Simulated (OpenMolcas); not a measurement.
# Tc⁴⁺ among point charges: CASSCF and CASPT2 levels and susceptibility, part 2 of 2

How does a field of 6 point charges split the states of Tc⁴⁺, and what χT follows?

OpenMolcas 26.06; ANO-RCC-VDZP, DKH2, active space 3 electrons in 5 orbitals (4d), orbitals: per spin and parity. Surroundings: 6 point charges of -1 e arranged as a tetragonal octahedron (D4h), 1.96 Å from the ion, with the axial distance 1.862 Å.

## Step 6: CASPT2: IPEA 0.25, imaginary shift 0.1 (closed shells correlated: 4s 4p)

Contents of a.inp:

```
>>> COPY JOB001 $Project.JobIph
&CASPT2
Multistate=10 1 2 3 4 5 6 7 8 9 10
NoMult
Frozen=8 6
IPEA=0.25
Imaginary=0.1
MaxIter=60
WThr=0.0 0.3 0.05
PrWF=0.5
NoMix
>>> COPY JOB002 $Project.JobIph
&CASPT2
Multistate=40 1 2 3 4 5 6 7 8 9 10 11 12 13 14 15 16 17 18 19 20 21 22
23 24 25 26 27 28 29 30 31 32 33 34 35 36 37 38 39 40
NoMult
Frozen=8 6
IPEA=0.25
Imaginary=0.1
MaxIter=60
WThr=0.0 0.3 0.05
PrWF=0.5
NoMix
```

Run with:

```console
$ OMP_NUM_THREADS=1 MOLCAS_MEM=1689 MOLCAS_PROJECT=a pymolcas a.inp > a.log
```

What it wrote:

```text
Orbital specifications:
      -----------------------

      Symmetry species                           1   2
                                                ag  au
      Frozen orbitals                            8   6
      Inactive orbitals                          1   3
      Active orbitals                            5   0
      Secondary orbitals                         7  13
      Deleted orbitals                           0   0
      Number of basis functions                 21  22
Type of calculation                        SS-CASPT2
      Fock operator                              state-specific
      IPEA shift                                 0.25
      Real shift                                 0.00
      Imaginary shift                            0.10
      The input orbitals will be transformed to quasi-canonical
Reference energy:       -4285.7852053794
      E2 (Non-variational):      -0.1872485558
      Shift correction:          -0.0000916343
      E2 (Variational):          -0.1873401901
      Total energy:           -4285.9725455695
      Residual norm:              0.0000000241
      Reference weight:           0.96137
      Contributions to the CASPT2 correlation energy
      Active & Virtual Only:         -0.0127760537
      One Inactive Excited:          -0.0859113450
      Two Inactive Excited:          -0.0885611570
Reference energy:       -4285.7616198847
      E2 (Non-variational):      -0.1869159326
      Shift correction:          -0.0000910437
      E2 (Variational):          -0.1870069762
      Total energy:           -4285.9486268610
      Residual norm:              0.0000000279
      Reference weight:           0.96146
      Contributions to the CASPT2 correlation energy
      Active & Virtual Only:         -0.0126028144
      One Inactive Excited:          -0.0859725818
      Two Inactive Excited:          -0.0883405363
::    CASPT2 Root  1     Total energy:  -4285.97254557
::    CASPT2 Root  2     Total energy:  -4285.94862686
::    CASPT2 Root  3     Total energy:  -4285.94777387
::    CASPT2 Root  4     Total energy:  -4285.94777387
::    CASPT2 Root  5     Total energy:  -4285.93122033
::    CASPT2 Root  6     Total energy:  -4285.93122034
::    CASPT2 Root  7     Total energy:  -4285.92973219
::    CASPT2 Root  8     Total energy:  -4285.89031484
::    CASPT2 Root  9     Total energy:  -4285.89031483
::    CASPT2 Root 10     Total energy:  -4285.88497667
Orbital specifications:
      -----------------------

      Symmetry species                           1   2
                                                ag  au
      Frozen orbitals                            8   6
      Inactive orbitals                          1   3
      Active orbitals                            5   0
      Secondary orbitals                         7  13
      Deleted orbitals                           0   0
      Number of basis functions                 21  22
Type of calculation                        SS-CASPT2
      Fock operator                              state-specific
      IPEA shift                                 0.25
      Real shift                                 0.00
      Imaginary shift                            0.10
      The input orbitals will be transformed to quasi-canonical
Reference energy:       -4285.7100371348
      E2 (Non-variational):      -0.1945799074
      Shift correction:          -0.0001068074
      E2 (Variational):          -0.1946867149
      Total energy:           -4285.9047238497
      Residual norm:              0.0000007473
      Reference weight:           0.95873
      Contributions to the CASPT2 correlation energy
      Active & Virtual Only:         -0.0153494345
      One Inactive Excited:          -0.0890820590
      Two Inactive Excited:          -0.0901484140
Reference energy:       -4285.7092975518
      E2 (Non-variational):      -0.1951210072
      Shift correction:          -0.0001088447
      E2 (Variational):          -0.1952298519
      Total energy:           -4285.9045274037
      Residual norm:              0.0000007583
      Reference weight:           0.95844
      Contributions to the CASPT2 correlation energy
      Active & Virtual Only:         -0.0153920007
      One Inactive Excited:          -0.0896853297
      Two Inactive Excited:          -0.0900436769
::    CASPT2 Root  1     Total energy:  -4285.90472385
::    CASPT2 Root  2     Total energy:  -4285.90452740
::    CASPT2 Root  3     Total energy:  -4285.90120682
::    CASPT2 Root  4     Total energy:  -4285.90120682
::    CASPT2 Root  5     Total energy:  -4285.90139393
::    CASPT2 Root  6     Total energy:  -4285.88976083
::    CASPT2 Root  7     Total energy:  -4285.88686250
::    CASPT2 Root  8     Total energy:  -4285.88728241
::    CASPT2 Root  9     Total energy:  -4285.88728241
::    CASPT2 Root 10     Total energy:  -4285.87703643
::    CASPT2 Root 11     Total energy:  -4285.87703643
::    CASPT2 Root 12     Total energy:  -4285.87492087
::    CASPT2 Root 13     Total energy:  -4285.87431702
::    CASPT2 Root 14     Total energy:  -4285.86970985
::    CASPT2 Root 15     Total energy:  -4285.86970985
::    CASPT2 Root 16     Total energy:  -4285.86805667
::    CASPT2 Root 17     Total energy:  -4285.86679158
::    CASPT2 Root 18     Total energy:  -4285.86151470
::    CASPT2 Root 19     Total energy:  -4285.86151470
::    CASPT2 Root 20     Total energy:  -4285.85390650
::    CASPT2 Root 21     Total energy:  -4285.84760471
::    CASPT2 Root 22     Total energy:  -4285.84727788
::    CASPT2 Root 23     Total energy:  -4285.84727788
::    CASPT2 Root 24     Total energy:  -4285.84343643
::    CASPT2 Root 25     Total energy:  -4285.84343644
::    CASPT2 Root 26     Total energy:  -4285.83852839
::    CASPT2 Root 27     Total energy:  -4285.82726390
::    CASPT2 Root 28     Total energy:  -4285.82360292
::    CASPT2 Root 29     Total energy:  -4285.81661788
::    CASPT2 Root 30     Total energy:  -4285.81543281
```

Time for this run: 2.7 s (1 thread of Arm Neoverse V2, shared host).

SS-CASPT2: lowest energy less the reference's lowest, -0.1873 hartree; reference weights 0.952 to 0.961.

States without spin-orbit coupling:

| state | degeneracy | E (cm-1) | free-ion L (%) |
| --- | --- | --- | --- |
| 4B1 | 1 | 0 | F (100) |
| 4B2 | 1 | 5250 | F (100) |
| 4E | 2 | 5437 | F (99) |
| 4E | 2 | 9070 | F (94) |
| 4A2 | 1 | 9396 | F (99) |
| 2B1 | 1 | 14885 | G (73) |
| 2A1 | 1 | 14928 | G (73) |
| 2A2 | 1 | 15616 | G (64) |
| 2E | 2 | 15657 | G (60) |
| 4E | 2 | 18048 | P (93) |
| 2A1 | 1 | 18169 | G (100) |
| 2E | 2 | 18713 | G (69) |
| 2B2 | 1 | 18805 | G (78) |
| 4A2 | 1 | 19219 | P (99) |
| 2E | 2 | 20962 | H (67) |
| 2B2 | 1 | 21426 | H (74) |
| 2A2 | 1 | 21559 | P (42) |
| 2E | 2 | 22570 | H (59) |
| 2A1 | 1 | 22933 | H (54) |
| 2B1 | 1 | 23210 | H (51) |
| 2E | 2 | 24368 | P (53) |
| 2A2 | 1 | 26038 | H (59) |
| 2A2 | 1 | 27421 | H (77) |
| 2E | 2 | 27493 | H (62) |

With spin-orbit coupling:

```csv
E (cm-1),Degeneracy,Label,2S+1,g
0,2,E1/2,4,0.06 0.06 4.30
18,2,E3/2,4,1.35 2.94 2.94
5060,2,E3/2,4,1.86 1.86 2.15
5090,2,E1/2,4,1.38 2.03 2.03
5590,2,E1/2,4,0.76 0.76 2.54
5610,2,E3/2,4,2.55 2.55 2.56
5930,2,E3/2,4,0.29 2.64 2.64
5990,2,E1/2,4,2.59 2.59 2.88
8730,2,E3/2,4,2.06 2.06 3.39
9140,2,E3/2,4,1.31 2.33 2.33
9540,2,E1/2,4,1.59 1.59 3.70
10150,2,E3/2,4,0.86 0.86 4.54
10210,2,E1/2,4,0.43 0.43 4.46
10680,2,E1/2,4,4.11 4.11 5.44
15050,2,E3/2,2,1.08 1.64 1.64
15090,2,E1/2,2,0.31 0.31 3.31
15710,2,E1/2,2,1.17 1.17 2.51
16010,2,E1/2,2,1.11 1.11 1.45
16050,2,E3/2,2,2.37 2.37 3.07
17660,2,E1/2,4,1.72 1.72 4.31
17880,2,E1/2,4,0.29 1.37 1.37
18100,2,E3/2,4,0.63 0.63 3.68
18860,2,E3/2,2,1.14 1.14 2.79
18920,2,E3/2,4,0.76 0.76 6.23
```

Powder χT (cm³ K/mol): 0.64 at 2 K, 0.73 at 5 K, 0.84 at 10 K, 0.94 at 20 K, 0.99 at 50 K, 1.01 at 100 K, 1.03 at 150 K, 1.05 at 200 K, 1.07 at 250 K, 1.09 at 300 K.

## Step 7: The methods side by side

A. CASSCF
B. SS-CASPT2, IPEA 0.25, imaginary shift 0.1 (closed shells correlated: 4s 4p)

| method | ground state | first state of that spin (cm-1) | first gap with spin-orbit (cm-1) | χT at 300 K |
| --- | --- | --- | --- | --- |
| A | 4B1 | 4B2 5176 | 26.8 | 1.10 |
| B | 4B1 | 4B2 5250 | 18.0 | 1.09 |

## Step 8: What came out

What follows sums up all 2 parts.

```
                                            quantity                                                                        value
                                              method  SS-CASPT2, IPEA 0.25, imaginary shift 0.1 (closed shells correlated: 4s 4p)
                              spin-free ground state                                              4B1, 1-fold in its orbital part
first state of the same spin within the active space                                                             4B2 at 5250 cm⁻¹
                                        lowest level                                            2-fold E1/2, g = 0.06, 0.06, 4.30
                                          next level                                                                    18.0 cm⁻¹
                                         χT at 300 K                                                               1.09 cm³ K/mol
                           effective moment at 300 K                                                                      2.95 μB
```

Cost by method:

| method | time of its own steps | time with the reference |
| --- | --- | --- |
| A. CASSCF | 8.8 s | 8.8 s |
| B. SS-CASPT2, IPEA 0.25, imaginary shift 0.1, +4s 4p | 2.7 s | 12 s |

Times are of one thread on a shared host.

In words: The spin-free ground state (4B1) comes to 100 % from free-ion F terms and keeps the highest spin of the shell. χT at 300 K is 1.09, against 1.88 cm³ K/mol for the spin alone, so spin-orbit coupling lowers it. The field of point charges can differ much from that of real complexes. This is an electrostatic model: the charges have no orbitals.
